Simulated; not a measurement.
# TaCl (quintet): B2PLYP, RPA-PBE over vertical spin and charge gaps, def2-TZVPP

Aim: run TaCl (quintet) with these functionals over vertical spin and charge gaps, and hold them against the top wave-function level at the same points.

Program: an electronic-structure code, Gaussian basis. Level of theory: def2-TZVPP, all electrons in the functionals, frozen cores in the correlation of double hybrids and RPA. These are calculated values, not measurements.

To be run: B2PLYP, RPA-PBE, at charge 0, quintet; charge 0, triplet; charge 0, septet; charge 1, quartet; charge 1, sextet.

12 further runs of the same task are left out: 7 for a known fault of the program, 5 set aside as unsound or not needed. Runs told in other sessions of the task aren't counted.

## 1. The system

The geometry is a PBE0/def2-TZVP stationary point (not a proven minimum). No spin-orbit coupling is included. Elements past krypton take def2 core potentials.

2 atoms, charge 0, spin multiplicity 5.

Atoms are counted from 1 here; the program's logs count them from 0.

Bond lengths: Ta1–Cl2 2.292 Å.

No dispersion term is added.

The geometry shown and the zero of energy belong to the point charge 0, quintet. The yardstick, UCCSD(T), and other wave-function levels (R restricted, U unrestricted, valence and pair active spaces) come from earlier runs.

## 2. B2PLYP, charge 0, quintet

File in.yaml:

```yaml
crystal:
  periodic: [false, false, false]
  atoms:
    - {symbol: Ta, position_ang: [0.000000, 0.000000, 0.000000]}
    - {symbol: Cl, position_ang: [0.000000, 0.000000, 2.292200]}
basis:
  gaussian: {orbitals: def2-TZVPP}
magnetization: {spin_polarized: true, initial_magnetization: 4}
hamiltonian: {xc: {name: B2PLYP}}
correlation: {electrons: outside_noble_gas}
```

Started as:

```
$ dft run in.yaml --threads 2 --pin off --events-out ev --progress --plain --max-ram 23808MiB --backend cuda --devices 0, --max-vram 18GiB
```

Output:

```text
Functional definition: B2PLYP
  name "B2PLYP"
  cite "Grimme, J. Chem. Phys. 124, 034108 (2006) doi:10.1063/1.2148954"
  cite "Becke, Phys. Rev. A 38, 3098 (1988) doi:10.1103/PhysRevA.38.3098"
  cite "Lee, Yang & Parr, Phys. Rev. B 37, 785 (1988) doi:10.1103/PhysRevB.37.785"
  parameter a = 0.53
  parameter c = 0.27
  exchange = (1 - a)*b88_x + a*exact_x
  correlation = (1 - c)*lyp_c + c*(mp2_os + mp2_ss)
606 factors; integrals over basis functions are off by at most 1.0e-3 eV
mean field evaluation 1: about -14060.0493 eV, gradient 1.1e1 eV
mean field evaluation 2: about -14060.1354 eV, gradient 1.1e1 eV
mean field evaluation 4: about -14061.1060 eV, gradient 1.9e0 eV
mean field evaluation 8: about -14061.1918 eV, gradient 5.7e-1 eV
mean field evaluation 16: about -14061.2168 eV, gradient 1.7e-2 eV
mean field evaluation 32: about -14061.2169 eV, gradient 5.1e-6 eV
mean field evaluation 64: about -14060.8952 eV, gradient 3.2e0 eV
mean field -14061.21686639 eV, -516.7401888048 hartree, gradient 5.1e-6 eV, S^2 6.005388; 6 other end points of the search recorded, 0 dependent functions left out
9 core orbitals not correlated: weight in the atoms' cores, before any rotation towards them, 0.997 or more for the frozen orbitals, at most 0.002 for the correlated occupied ones
reference -14061.21698520 eV, -516.7401931708 hartree; 8, 4 occupied and 81, 85 virtual orbitals, 606 factors
second order -8.61048522 eV of doubles, -0.00000000 eV of singles
Total energy: -14063.54181621 eV, -516.8256291346 hartree
```

Wall time 2.3 s (1 × H100 (card shared with other runs) with 2 threads of AMD EPYC 7R13, shared host); peak host memory 0.8 GiB.

From the report: ⟨S²⟩ of the determinant 6.005 (pure quintet: 6.00).

## 3. B2PLYP, charge 0, triplet

Changes to in.yaml since step 2:

```diff
@@ -7,3 +7,3 @@
   gaussian: {orbitals: def2-TZVPP}
-magnetization: {spin_polarized: true, initial_magnetization: 4}
+magnetization: {spin_polarized: true, initial_magnetization: 2}
 hamiltonian: {xc: {name: B2PLYP}}
```

Same command.

Output:

```text
Functional definition: B2PLYP
  name "B2PLYP"
  cite "Grimme, J. Chem. Phys. 124, 034108 (2006) doi:10.1063/1.2148954"
  cite "Becke, Phys. Rev. A 38, 3098 (1988) doi:10.1103/PhysRevA.38.3098"
  cite "Lee, Yang & Parr, Phys. Rev. B 37, 785 (1988) doi:10.1103/PhysRevB.37.785"
  parameter a = 0.53
  parameter c = 0.27
  exchange = (1 - a)*b88_x + a*exact_x
  correlation = (1 - c)*lyp_c + c*(mp2_os + mp2_ss)
606 factors; integrals over basis functions are off by at most 1.0e-3 eV
mean field evaluation 1: about -14059.9242 eV, gradient 1.1e1 eV
mean field evaluation 2: about -14059.9827 eV, gradient 1.1e1 eV
mean field evaluation 4: about -14060.8678 eV, gradient 1.9e0 eV
mean field evaluation 8: about -14060.9743 eV, gradient 7.3e-1 eV
mean field evaluation 16: about -14061.1009 eV, gradient 8.3e-2 eV
mean field evaluation 32: about -14061.1014 eV, gradient 6.0e-6 eV
mean field evaluation 64: about -14061.1562 eV, gradient 3.8e-1 eV
mean field evaluation 96: about -14061.1716 eV, gradient 7.1e-2 eV
mean field -14061.17192512 eV, -516.7385372436 hartree, gradient 2.3e-6 eV, S^2 2.199245; 8 other end points of the search recorded, 0 dependent functions left out
9 core orbitals not correlated: weight in the atoms' cores, before any rotation towards them, 0.997 or more for the frozen orbitals, at most 0.002 for the correlated occupied ones
reference -14061.17203889 eV, -516.7385414246 hartree; 7, 5 occupied and 82, 84 virtual orbitals, 606 factors
second order -9.43986182 eV of doubles, -0.00000000 eV of singles
Total energy: -14063.72080158 eV, -516.8322067259 hartree
```

It took 14 s on 1 × H100 (card shared with other runs) with 2 threads of AMD EPYC 7R13, shared host; peak host memory 0.79 GiB.

From the report: ⟨S²⟩ of the determinant 2.199 (pure triplet: 2.00).

From charge 0, quintet: -0.179 eV.

## 4. B2PLYP, charge 0, septet

Changes to in.yaml since step 3:

```diff
@@ -7,3 +7,3 @@
   gaussian: {orbitals: def2-TZVPP}
-magnetization: {spin_polarized: true, initial_magnetization: 2}
+magnetization: {spin_polarized: true, initial_magnetization: 6}
 hamiltonian: {xc: {name: B2PLYP}}
```

Same command.

Output:

```text
Functional definition: B2PLYP
  name "B2PLYP"
  cite "Grimme, J. Chem. Phys. 124, 034108 (2006) doi:10.1063/1.2148954"
  cite "Becke, Phys. Rev. A 38, 3098 (1988) doi:10.1103/PhysRevA.38.3098"
  cite "Lee, Yang & Parr, Phys. Rev. B 37, 785 (1988) doi:10.1103/PhysRevB.37.785"
  parameter a = 0.53
  parameter c = 0.27
  exchange = (1 - a)*b88_x + a*exact_x
  correlation = (1 - c)*lyp_c + c*(mp2_os + mp2_ss)
606 factors; integrals over basis functions are off by at most 1.0e-3 eV
mean field evaluation 1: about -14053.0466 eV, gradient 2.0e1 eV
mean field evaluation 2: about -14053.1597 eV, gradient 2.0e1 eV
mean field evaluation 4: about -14055.7324 eV, gradient 1.9e0 eV
mean field evaluation 8: about -14055.7826 eV, gradient 2.0e-1 eV
mean field evaluation 16: about -14055.7846 eV, gradient 1.9e-2 eV
mean field evaluation 32: about -14055.7847 eV, gradient 9.9e-6 eV
mean field -14055.78466473 eV, -516.5405590756 hartree, gradient 3.9e-6 eV, S^2 12.008015; 6 other end points of the search recorded, 0 dependent functions left out
9 core orbitals not correlated: weight in the atoms' cores, before any rotation towards them, 0.993 or more for the frozen orbitals, at most 0.005 for the correlated occupied ones
reference -14055.78478673 eV, -516.5405635592 hartree; 9, 3 occupied and 80, 86 virtual orbitals, 606 factors
second order -7.73300691 eV of doubles, -0.00000000 eV of singles
Total energy: -14057.87269860 eV, -516.6172929051 hartree
```

Wall time 7.5 s (1 × H100 (card shared with other runs) with 2 threads of AMD EPYC 7R13, shared host); peak host memory 0.81 GiB.

From the report: ⟨S²⟩ of the determinant 12.008 (pure septet: 12.00).

From charge 0, quintet: +5.669 eV.

## 5. B2PLYP, charge 1, quartet

Changes to in.yaml since step 4:

```diff
@@ -7,3 +7,4 @@
   gaussian: {orbitals: def2-TZVPP}
-magnetization: {spin_polarized: true, initial_magnetization: 6}
+total_charge: 1
+magnetization: {spin_polarized: true, initial_magnetization: 3}
 hamiltonian: {xc: {name: B2PLYP}}
```

The command is unchanged.

Output:

```text
Functional definition: B2PLYP
  name "B2PLYP"
  cite "Grimme, J. Chem. Phys. 124, 034108 (2006) doi:10.1063/1.2148954"
  cite "Becke, Phys. Rev. A 38, 3098 (1988) doi:10.1103/PhysRevA.38.3098"
  cite "Lee, Yang & Parr, Phys. Rev. B 37, 785 (1988) doi:10.1103/PhysRevB.37.785"
  parameter a = 0.53
  parameter c = 0.27
  exchange = (1 - a)*b88_x + a*exact_x
  correlation = (1 - c)*lyp_c + c*(mp2_os + mp2_ss)
606 factors; integrals over basis functions are off by at most 1.0e-3 eV
mean field evaluation 1: about -14047.0708 eV, gradient 3.2e1 eV
mean field evaluation 2: about -14047.2092 eV, gradient 3.2e1 eV
mean field evaluation 4: about -14052.4807 eV, gradient 8.9e0 eV
mean field evaluation 8: about -14052.9862 eV, gradient 9.2e-1 eV
mean field evaluation 16: about -14052.9981 eV, gradient 5.9e-3 eV
mean field evaluation 32: about -14054.3443 eV, gradient 2.1e-1 eV
mean field evaluation 64: about -14053.1880 eV, gradient 7.2e-1 eV
mean field evaluation 96: about -14054.2399 eV, gradient 9.7e-1 eV
mean field evaluation 128: about -13982.1160 eV, gradient 6.0e1 eV
mean field -14054.34927087 eV, -516.4878093242 hartree, gradient 2.3e-6 eV, S^2 3.758159; 8 other end points of the search recorded, 0 dependent functions left out
9 core orbitals not correlated: weight in the atoms' cores, before any rotation towards them, 0.998 or more for the frozen orbitals, at most 0.001 for the correlated occupied ones
reference -14054.34939519 eV, -516.4878138932 hartree; 7, 4 occupied and 82, 85 virtual orbitals, 606 factors
second order -8.47214197 eV of doubles, -0.00000000 eV of singles
Total energy: -14056.63687353 eV, -516.5718771714 hartree
```

Run time: 4 s. Hardware: 1 × H100 (card shared with other runs) with 2 threads of AMD EPYC 7R13, shared host; peak host memory 0.8 GiB.

From the report: ⟨S²⟩ of the determinant 3.758 (pure quartet: 3.75).

From charge 0, quintet: +6.905 eV.

## 6. B2PLYP, charge 1, sextet

Changes to in.yaml since step 5:

```diff
@@ -8,3 +8,3 @@
 total_charge: 1
-magnetization: {spin_polarized: true, initial_magnetization: 3}
+magnetization: {spin_polarized: true, initial_magnetization: 5}
 hamiltonian: {xc: {name: B2PLYP}}
```

The command is unchanged.

Output:

```text
Functional definition: B2PLYP
  name "B2PLYP"
  cite "Grimme, J. Chem. Phys. 124, 034108 (2006) doi:10.1063/1.2148954"
  cite "Becke, Phys. Rev. A 38, 3098 (1988) doi:10.1103/PhysRevA.38.3098"
  cite "Lee, Yang & Parr, Phys. Rev. B 37, 785 (1988) doi:10.1103/PhysRevB.37.785"
  parameter a = 0.53
  parameter c = 0.27
  exchange = (1 - a)*b88_x + a*exact_x
  correlation = (1 - c)*lyp_c + c*(mp2_os + mp2_ss)
606 factors; integrals over basis functions are off by at most 1.0e-3 eV
mean field evaluation 1: about -14048.8868 eV, gradient 1.7e1 eV
mean field evaluation 2: about -14049.0333 eV, gradient 1.7e1 eV
mean field evaluation 4: about -14050.3991 eV, gradient 1.6e0 eV
mean field evaluation 8: about -14050.4305 eV, gradient 1.6e-1 eV
mean field evaluation 16: about -14050.4312 eV, gradient 1.2e-3 eV
mean field evaluation 32: about -14050.4313 eV, gradient 1.1e-1 eV
mean field evaluation 64: about -14050.4312 eV, gradient 1.1e-5 eV
mean field evaluation 96: about -14050.3808 eV, gradient 1.7e-1 eV
mean field -14050.43282524 eV, -516.3438826020 hartree, gradient 1.1e-8 eV, S^2 8.758494; 8 other end points of the search recorded, 0 dependent functions left out
9 core orbitals not correlated: weight in the atoms' cores, before any rotation towards them, 0.995 or more for the frozen orbitals, at most 0.003 for the correlated occupied ones
reference -14050.43295092 eV, -516.3438872208 hartree; 8, 3 occupied and 81, 86 virtual orbitals, 606 factors
second order -6.88685242 eV of doubles, -0.00000000 eV of singles
Total energy: -14052.29240107 eV, -516.4122207535 hartree
```

Wall time 20 s (1 × H100 (card shared with other runs) with 2 threads of AMD EPYC 7R13, shared host); peak host memory 0.8 GiB.

From the report: ⟨S²⟩ of the determinant 8.758 (pure sextet: 8.75).

From charge 0, quintet: +11.249 eV.

## 7. RPA-PBE, charge 0, quintet

File in.yaml:

```yaml
crystal:
  periodic: [false, false, false]
  atoms:
    - {symbol: Ta, position_ang: [0.000000, 0.000000, 0.000000]}
    - {symbol: Cl, position_ang: [0.000000, 0.000000, 2.292200]}
basis:
  gaussian: {orbitals: def2-TZVPP}
magnetization: {spin_polarized: true, initial_magnetization: 4}
hamiltonian: {xc: {name: PBE}}
correlation: {method: rpa, electrons: outside_noble_gas}
```

The command is unchanged.

Output:

```text
Functional definition: PBE
  name "PBE"
  cite "Perdew, Burke & Ernzerhof, Phys. Rev. Lett. 77, 3865 (1996) doi:10.1103/PhysRevLett.77.3865"
  parent pbe
  parameter kappa = 0.804
  parameter beta = 0.06672455060314922
  exchange = pbe_x(kappa = kappa, mu = beta*pi^2/3)
  correlation = pbe_c(beta = beta)
606 factors; integrals over basis functions are off by at most 1.0e-3 eV
mean field evaluation 1: about -14066.1205 eV, gradient 1.7e1 eV
mean field evaluation 2: about -14066.1170 eV, gradient 1.7e1 eV
mean field evaluation 4: about -14067.7498 eV, gradient 4.9e0 eV
mean field evaluation 8: about -14067.8828 eV, gradient 5.1e-1 eV
mean field evaluation 16: about -14067.8840 eV, gradient 2.6e-5 eV
mean field evaluation 32: about -14067.6450 eV, gradient 5.1e0 eV
mean field evaluation 64: about -14067.6385 eV, gradient 5.2e-1 eV
mean field evaluation 96: about -14067.8845 eV, gradient 1.9e-1 eV
mean field evaluation 128: about -14067.8001 eV, gradient 4.0e-1 eV
mean field evaluation 160: about -14067.6152 eV, gradient 4.3e-5 eV
mean field -14067.88395200 eV, -516.9851996816 hartree, gradient 5.4e-6 eV, S^2 6.008405; 18 other end points of the search recorded, 0 dependent functions left out
9 core orbitals not correlated: weight in the atoms' cores, before any rotation towards them, 0.998 or more for the frozen orbitals, at most 0.001 for the correlated occupied ones
reference -14037.46517428 eV, -515.8673302193 hartree; 8, 4 occupied and 81, 85 virtual orbitals, 606 factors
Total energy: -14050.42630172 eV, -516.3436428673 hartree
```

Wall time 4 s (1 × H100 (card shared with other runs) with 2 threads of AMD EPYC 7R13, shared host); peak host memory 0.88 GiB.

From the report: ⟨S²⟩ of the determinant 6.008 (pure quintet: 6.00).

(Part 1 of 2 ends here.)
